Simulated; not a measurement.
# C2H6MoOS: single points with varied inputs, part 2 of 2

Gaussian basis; the settings change from run to run. The steps go on from the part before.

### Step 6. r2SCAN/def2-SVPD

This run has rVV10 dispersion, relativity set to none.

Input file in.yaml:

```yaml
crystal:
  periodic: [false, false, false]
  atoms:
    - {symbol: C, position_ang: [-1.702222, 0.453181, 0.281585]}
    - {symbol: Mo, position_ang: [0.118841, 0.211894, -0.711674]}
    - {symbol: C, position_ang: [1.570077, -0.765015, 0.428756]}
    - {symbol: O, position_ang: [-0.159316, -0.700629, -2.078749]}
    - {symbol: S, position_ang: [0.851680, 2.119084, -1.220793]}
    - {symbol: H, position_ang: [-2.068836, -0.547399, 0.539692]}
    - {symbol: H, position_ang: [-1.527668, 1.037828, 1.190387]}
    - {symbol: H, position_ang: [-2.452845, 0.959846, -0.327482]}
    - {symbol: H, position_ang: [2.513515, -0.891605, -0.105106]}
    - {symbol: H, position_ang: [1.171554, -1.753248, 0.687244]}
    - {symbol: H, position_ang: [1.750521, -0.180939, 1.336738]}
basis:
  gaussian: {orbitals: def2-SVPD}
hamiltonian: {xc: {name: r2SCAN}, dispersion: rvv10, pseudopotentials: {relativity: none}}
output: {forces: true}
```

The run is started by

```sh
$ dft run in.yaml --threads 4 --pin off --events-out ev --progress --plain --max-ram 11315MiB
```

Output, shortened:

```text
Functional definition: r2SCAN+rVV10
  name "r2SCAN+rVV10"
  cite "Furness, Kaplan, Ning, Perdew & Sun, J. Phys. Chem. Lett. 11, 8208 (2020) doi:10.1021/acs.jpclett.0c02405"
  cite "Furness, Kaplan, Ning, Perdew & Sun, J. Phys. Chem. Lett. 11, 9248 (2020) doi:10.1021/acs.jpclett.0c03077"
  cite "Vydrov & Van Voorhis, J. Chem. Phys. 133, 244103 (2010) doi:10.1063/1.3521275"
  cite "Sabatini, Gorni & de Gironcoli, Phys. Rev. B 87, 041108(R) (2013) doi:10.1103/PhysRevB.87.041108"
  cite "Ning et al., Phys. Rev. B 106, 075422 (2022) doi:10.1103/PhysRevB.106.075422"
  parent "r2scan"
[...]
1483 factors; their error is unknown
[...]
mean field -16902.05983998 eV, -621.1392424916 hartree, gradient 3.0e-5 eV, S^2 0.000000; 0 other end points of the search recorded, 0 dependent functions left out
[...]
Atom 1 at     0.118841     0.211894    -0.711674 Å, force    -0.047840    -0.015477     0.931989 eV/Å
Atom 2 at     1.570077    -0.765015     0.428756 Å, force    -0.205593     0.123409    -0.171529 eV/Å
Atom 3 at    -0.159316    -0.700629    -2.078749 Å, force    -0.157572    -0.517257    -0.777693 eV/Å
Atom 4 at     0.851680     2.119084    -1.220793 Å, force     0.213668     0.554414    -0.160905 eV/Å
Atom 5 at    -2.068836    -0.547399     0.539692 Å, force    -0.096928    -0.267148     0.063454 eV/Å
Atom 6 at    -1.527668     1.037828     1.190387 Å, force     0.047629     0.166154     0.247355 eV/Å
Atom 7 at    -2.452845     0.959846    -0.327482 Å, force    -0.221787     0.142408    -0.157341 eV/Å
Atom 8 at     2.513515    -0.891605    -0.105106 Å, force     0.272309    -0.042097    -0.135334 eV/Å
Atom 9 at     1.171554    -1.753248     0.687244 Å, force    -0.106578    -0.263340     0.063433 eV/Å
Atom 10 at     1.750521    -0.180939     1.336738 Å, force     0.053582     0.164480     0.247536 eV/Å
Dipole moment:    -0.118486    -0.241964     0.631706 e Å
```

It took 8.5 s on 4 threads of Arm Neoverse V1, shared host; peak memory 0.29 GiB.

Largest force 0.947 eV/Å, dipole 3.30 D.

### Step 7. wB97X/def2-TZVPP

Set apart from the defaults: coordinates scaled by 1.12, a point charge of -1.00 e beside it, the search for lower states set to light.

Input file in.yaml:

```yaml
crystal:
  periodic: [false, false, false]
  atoms:
    - {symbol: C, position_ang: [-1.906489, 0.507563, 0.315375]}
    - {symbol: Mo, position_ang: [0.133102, 0.237322, -0.797075]}
    - {symbol: C, position_ang: [1.758487, -0.856816, 0.480207]}
    - {symbol: O, position_ang: [-0.178434, -0.784704, -2.328199]}
    - {symbol: S, position_ang: [0.953882, 2.373374, -1.367288]}
    - {symbol: H, position_ang: [-2.317096, -0.613087, 0.604455]}
    - {symbol: H, position_ang: [-1.710988, 1.162368, 1.333233]}
    - {symbol: H, position_ang: [-2.747187, 1.075028, -0.366779]}
    - {symbol: H, position_ang: [2.815137, -0.998598, -0.117718]}
    - {symbol: H, position_ang: [1.312140, -1.963638, 0.769714]}
    - {symbol: H, position_ang: [1.960583, -0.202652, 1.497146]}
basis:
  gaussian: {orbitals: def2-TZVPP, point_charges: [{charge: -1.00, position_ang: [6.310, 0.580, 0.159]}]}
hamiltonian: {xc: {name: wB97X}}
scf: {lower_state_search: light}
output: {forces: true}
```

Launched as before.

Output, shortened:

```text
Functional definition: wB97X
  name "wB97X"
  cite "Chai & Head-Gordon, J. Chem. Phys. 128, 084106 (2008) doi:10.1063/1.2834918"
  cite "Becke, J. Chem. Phys. 107, 8554 (1997) doi:10.1063/1.475007"
[...]
  # The coefficients of nought are those of the uniform gas.
[...]
      + exact_x_lr(omega)
[...]
      + integral(e_c_pw_opposite_spin*poly(b97_u_opposite, 1, cos1, cos2, cos3, cos4))
1487 factors; their error is unknown
345 factors; integrals over basis functions are off by at most 1.1e-5 eV
[...]
mean field -16909.07652082 eV, -621.3971007563 hartree, gradient 1.1e-5 eV, S^2 0.000000; 0 other end points of the search recorded, 0 dependent functions left out
[...]
reference -16909.07646976 eV, -621.3970988801 hartree; 28, 28 occupied and 247, 247 virtual orbitals, 1487 factors
Total energy: -16909.07646976 eV, -621.3970988801 hartree
[...]
Atom 1 at     0.133102     0.237322    -0.797075 Å, force     0.436815    -0.317919    -5.321499 eV/Å
Atom 2 at     1.758487    -0.856816     0.480207 Å, force     0.286849    -0.311896     0.404215 eV/Å
Atom 3 at    -0.178434    -0.784704    -2.328199 Å, force     1.239613     4.276558     6.581071 eV/Å
Atom 4 at     0.953882     2.373374    -1.367288 Å, force    -1.978478    -5.005445     1.434376 eV/Å
Atom 5 at    -2.317096    -0.613087     0.604455 Å, force     1.068643     2.928033    -0.714581 eV/Å
Atom 6 at    -1.710988     1.162368     1.333233 Å, force    -0.518182    -1.741931    -2.644039 eV/Å
Atom 7 at    -2.747187     1.075028    -0.366779 Å, force     2.289090    -1.505974     1.758636 eV/Å
Atom 8 at     2.815137    -0.998598    -0.117718 Å, force    -2.765532     0.548597     1.536059 eV/Å
Atom 9 at     1.312140    -1.963638     0.769714 Å, force     1.047800     2.879342    -0.764272 eV/Å
Atom 10 at     1.960583    -0.202652     1.497146 Å, force    -0.530497    -1.667666    -2.713130 eV/Å
Dipole moment:     0.302456    -0.208774     0.798213 e Å
```

It took 16 s on 4 threads of Arm Neoverse V1, shared host; peak memory 1 GiB.

Largest force 7.946 eV/Å, dipole 4.22 D.

### Step 8. rPW86-PBE/def2-mTZVPP

Set apart from the defaults: multiplicity 3, relativity set to none.

Input file in.yaml:

```yaml
crystal:
  periodic: [false, false, false]
  atoms:
    - {symbol: C, position_ang: [-1.702222, 0.453181, 0.281585]}
    - {symbol: Mo, position_ang: [0.118841, 0.211894, -0.711674]}
    - {symbol: C, position_ang: [1.570077, -0.765015, 0.428756]}
    - {symbol: O, position_ang: [-0.159316, -0.700629, -2.078749]}
    - {symbol: S, position_ang: [0.851680, 2.119084, -1.220793]}
    - {symbol: H, position_ang: [-2.068836, -0.547399, 0.539692]}
    - {symbol: H, position_ang: [-1.527668, 1.037828, 1.190387]}
    - {symbol: H, position_ang: [-2.452845, 0.959846, -0.327482]}
    - {symbol: H, position_ang: [2.513515, -0.891605, -0.105106]}
    - {symbol: H, position_ang: [1.171554, -1.753248, 0.687244]}
    - {symbol: H, position_ang: [1.750521, -0.180939, 1.336738]}
basis:
  gaussian: {orbitals: def2-mTZVPP}
magnetization: {spin_polarized: true, initial_magnetization: 2}
hamiltonian: {xc: {name: rPW86-PBE}, pseudopotentials: {relativity: none}}
output: {forces: true}
```

The command is unchanged.

Output, shortened:

```text
Functional definition: rPW86-PBE
  name "rPW86-PBE"
  cite "Murray, Lee & Langreth, J. Chem. Theory Comput. 5, 2754 (2009) doi:10.1021/ct900365q"
  cite "Perdew, Burke & Ernzerhof, Phys. Rev. Lett. 77, 3865 (1996) doi:10.1103/PhysRevLett.77.3865"
  parent pbe
[...]
1410 factors; their error is unknown
[...]
mean field -16934.44342976 eV, -622.3293174655 hartree, gradient 5.1e-6 eV, S^2 2.004824; 8 other end points of the search recorded, 0 dependent functions left out
[...]
reference -16934.44358334 eV, -622.3293231096 hartree; 29, 27 occupied and 123, 125 virtual orbitals, 1410 factors
Total energy: -16934.44358334 eV, -622.3293231096 hartree
Atom 0 at    -1.702222     0.453181     0.281585 Å, force    -0.442352    -0.155691     0.316633 eV/Å
Atom 1 at     0.118841     0.211894    -0.711674 Å, force    -0.596923    -1.261141     2.831136 eV/Å
Atom 2 at     1.570077    -0.765015     0.428756 Å, force     0.206290    -0.399015     0.345834 eV/Å
Atom 3 at    -0.159316    -0.700629    -2.078749 Å, force    -0.785839    -2.490022    -3.144737 eV/Å
Atom 4 at     0.851680     2.119084    -1.220793 Å, force     1.673782     4.378571    -0.972365 eV/Å
Atom 5 at    -2.068836    -0.547399     0.539692 Å, force    -0.136849    -0.041145     0.190669 eV/Å
Atom 6 at    -1.527668     1.037828     1.190387 Å, force    -0.060979     0.006069     0.236315 eV/Å
Atom 7 at    -2.452845     0.959846    -0.327482 Å, force    -0.187137     0.130988    -0.131532 eV/Å
Atom 8 at     2.513515    -0.891605    -0.105106 Å, force     0.236903    -0.026518    -0.112357 eV/Å
Atom 9 at     1.171554    -1.753248     0.687244 Å, force     0.061511    -0.114439     0.199723 eV/Å
Atom 10 at     1.750521    -0.180939     1.336738 Å, force     0.031593    -0.027657     0.240681 eV/Å
Dipole moment:     0.033298     0.124588     0.292238 e Å
```

It took 37 s on 4 threads of Arm Neoverse V1, shared host; peak memory 0.63 GiB.

Largest force 4.787 eV/Å, dipole 1.53 D, ⟨S²⟩ 2.005.

### Step 9. B2GP-PLYP/cc-pVTZ-DK

Options: unrestricted orbitals, coordinates scaled by 1.25.

Input file in.yaml:

```yaml
crystal:
  periodic: [false, false, false]
  atoms:
    - {symbol: C, position_ang: [-2.127778, 0.566477, 0.351981]}
    - {symbol: Mo, position_ang: [0.148552, 0.264868, -0.889592]}
    - {symbol: C, position_ang: [1.962597, -0.956268, 0.535945]}
    - {symbol: O, position_ang: [-0.199145, -0.875786, -2.598436]}
    - {symbol: S, position_ang: [1.064600, 2.648855, -1.525991]}
    - {symbol: H, position_ang: [-2.586045, -0.684249, 0.674615]}
    - {symbol: H, position_ang: [-1.909584, 1.297285, 1.487983]}
    - {symbol: H, position_ang: [-3.066057, 1.199808, -0.409352]}
    - {symbol: H, position_ang: [3.141893, -1.114506, -0.131382]}
    - {symbol: H, position_ang: [1.464442, -2.191560, 0.859055]}
    - {symbol: H, position_ang: [2.188151, -0.226174, 1.670922]}
basis:
  gaussian: {orbitals: cc-pVTZ-DK}
magnetization: {spin_polarized: true, initial_magnetization: 0}
hamiltonian: {xc: {name: B2GP-PLYP}}
```

The command is unchanged.

Output, shortened:

```text
Functional definition: B2GP-PLYP
  name "B2GP-PLYP"
  cite "Karton, Tarnopolsky, Lamère, Schatz & Martin, J. Phys. Chem. A 112, 12868 (2008) doi:10.1021/jp801805p"
  cite "Becke, Phys. Rev. A 38, 3098 (1988) doi:10.1103/PhysRevA.38.3098"
  cite "Lee, Yang & Parr, Phys. Rev. B 37, 785 (1988) doi:10.1103/PhysRevB.37.785"
[...]
1737 factors; integrals over basis functions are off by at most 1.1e-3 eV
[...]
mean field -125201.42088740 eV, -4601.0673530407 hartree, gradient 1.5e-8 eV, S^2 2.757631; 13 other end points of the search recorded, 0 dependent functions left out
22 core orbitals not correlated: weight in the atoms' cores, before any rotation towards them, 1.000 or more for the frozen orbitals, at most 0.000 for the correlated occupied ones
reference -125201.42106756 eV, -4601.0673596617 hartree; 20, 20 occupied and 243, 243 virtual orbitals, 1737 factors
second order -36.80976404 eV of doubles, -0.00000000 eV of singles
Total energy: -125214.67258262 eV, -4601.5543438578 hartree
Relativity: scalar
```

Run time: 7.9 min. Hardware: 4 threads of Arm Neoverse V1, shared host; peak memory 1.7 GiB.

⟨S²⟩ 2.758. The spin excess of 2.76 shows a contaminated determinant.

### Step 10. All runs side by side

| level | charge | multiplicity | geometry | functions | energy (eV) | time |
| --- | --- | --- | --- | --- | --- | --- |
| B3LYP/def2-TZVPD | 0 | 1 | shaken | 254 | -16912.652 | 26 s |
| CAM-B3LYP/def2-SVPD | -1 | 2 | shaken | 172 | -16903.857 | 19 s |
| LC-wPBE/ANO-RCC-VTZP | 1 | 2 | shaken | 276 | -125224.503 | 74 s |
| r2SCAN/ANO-RCC-VTZP | -1 | 2 | relaxed | 276 | -125252.782 | 57 s |
| r2SCAN/def2-SVPD | 0 | 1 | relaxed | 172 | -16902.060 | 8.5 s |
| wB97X/def2-TZVPP | 0 | 1 | scaled, point charge | 275 | -16909.076 | 16 s |
| rPW86-PBE/def2-mTZVPP | 0 | 3 | relaxed | 152 | -16934.444 | 37 s |
| B2GP-PLYP/cc-pVTZ-DK | 0 | 1 | scaled | 285 | -125214.673 | 7.9 min |

### Step 11. Results

The summary covers parts 1 to 2.

| quantity | value |
| --- | --- |
| runs | 8 |
| quickest | r2SCAN/def2-SVPD, 8.5 s |
| slowest | B2GP-PLYP/cc-pVTZ-DK, 7.9 min |

**Reading.** The runs differ in state or geometry as well as level, so their energies can't be set against each other. B2GP-PLYP/cc-pVTZ-DK took 55 times as long as r2SCAN/def2-SVPD. The jobs differ in tasks and options as well as level. At the PBE0-D4/def2-TZVP geometry and in the same state, the sound runs without point charges leave forces up to 0.95 eV/Å (r2SCAN/def2-SVPD), against 10.4 eV/Å where the atoms were moved.
